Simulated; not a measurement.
# ZnSn2N2: the effect of target pressure

The system is ZnSn2N2.

```
Sn Zn N
1.0
     3.35233    0.00000    0.00000
     0.00000    3.35233    0.00000
     0.00000    0.00000    8.06421
Sn Zn N
2 1 2
Direct
  0.50000 0.50000 0.30583
  0.50000 0.50000 0.69417
  0.00000 0.00000 0.00000
  0.00000 0.50000 0.85419
  0.50000 0.00000 0.14581
```

The cell comes from a database or a generator and needn't be the stable form of this composition.

Alike in all runs:

* Program: an electronic-structure code
* Task: relaxation of cell and atoms
* Functional: PBEsol
* Potentials or basis: built-in PAW
* Cutoff: 420 eV (not typed: the program's choice for these potentials)
* k mesh: 8 × 8 × 4
* Occupations: fermi-dirac, width 0.05 eV
* Spin: no spin polarisation

Each run relaxes the cell or the atoms first.

| target pressure | relaxed volume (Å³/atom) |
| --- | --- |
| 0 GPa | 17.01 |
| 2 GPa | ? |
| 5 GPa | 16.15 |
| 10 GPa | 15.50 |
| 20 GPa | 14.52 |
| 30 GPa | 13.78 |

Problem. What does the run with target pressure 2 GPa give?

Solution. Relaxed volume 16.62 Å³/atom.

Worked out: In Murnaghan's law V^(-B') rises as a straight line in P. The other rows fit best with B' = 4.3, V0 = 17.00 Å³/atom and B0 = 88 GPa, which gives 16.64 Å³/atom at 2 GPa, against the run's 16.62.

Caveats: the plane-wave basis is chosen anew once the cell has moved, so the energies of steps on either side of that aren't comparable; the PAW data sets come from PBE, with cores solved anew for the run's functional, which leaves a small shift of forces and pressure; the volume moved by over 15 % (some runs).

Cost: 6 timed runs behind this (PBEsol cell relaxation; inputs of 5 atoms) took 26 to 35 s of wall time each (median 33 s), on 2 threads of Intel Xeon 6975P-C (Granite Rapids). Launch command: `dft run input.yaml --threads 2 --pin off --max-ram 5632MiB --backend cpu --events-out ev --progress --plain --runs-dir out`. The hosts were shared with other jobs. The program was a development build.
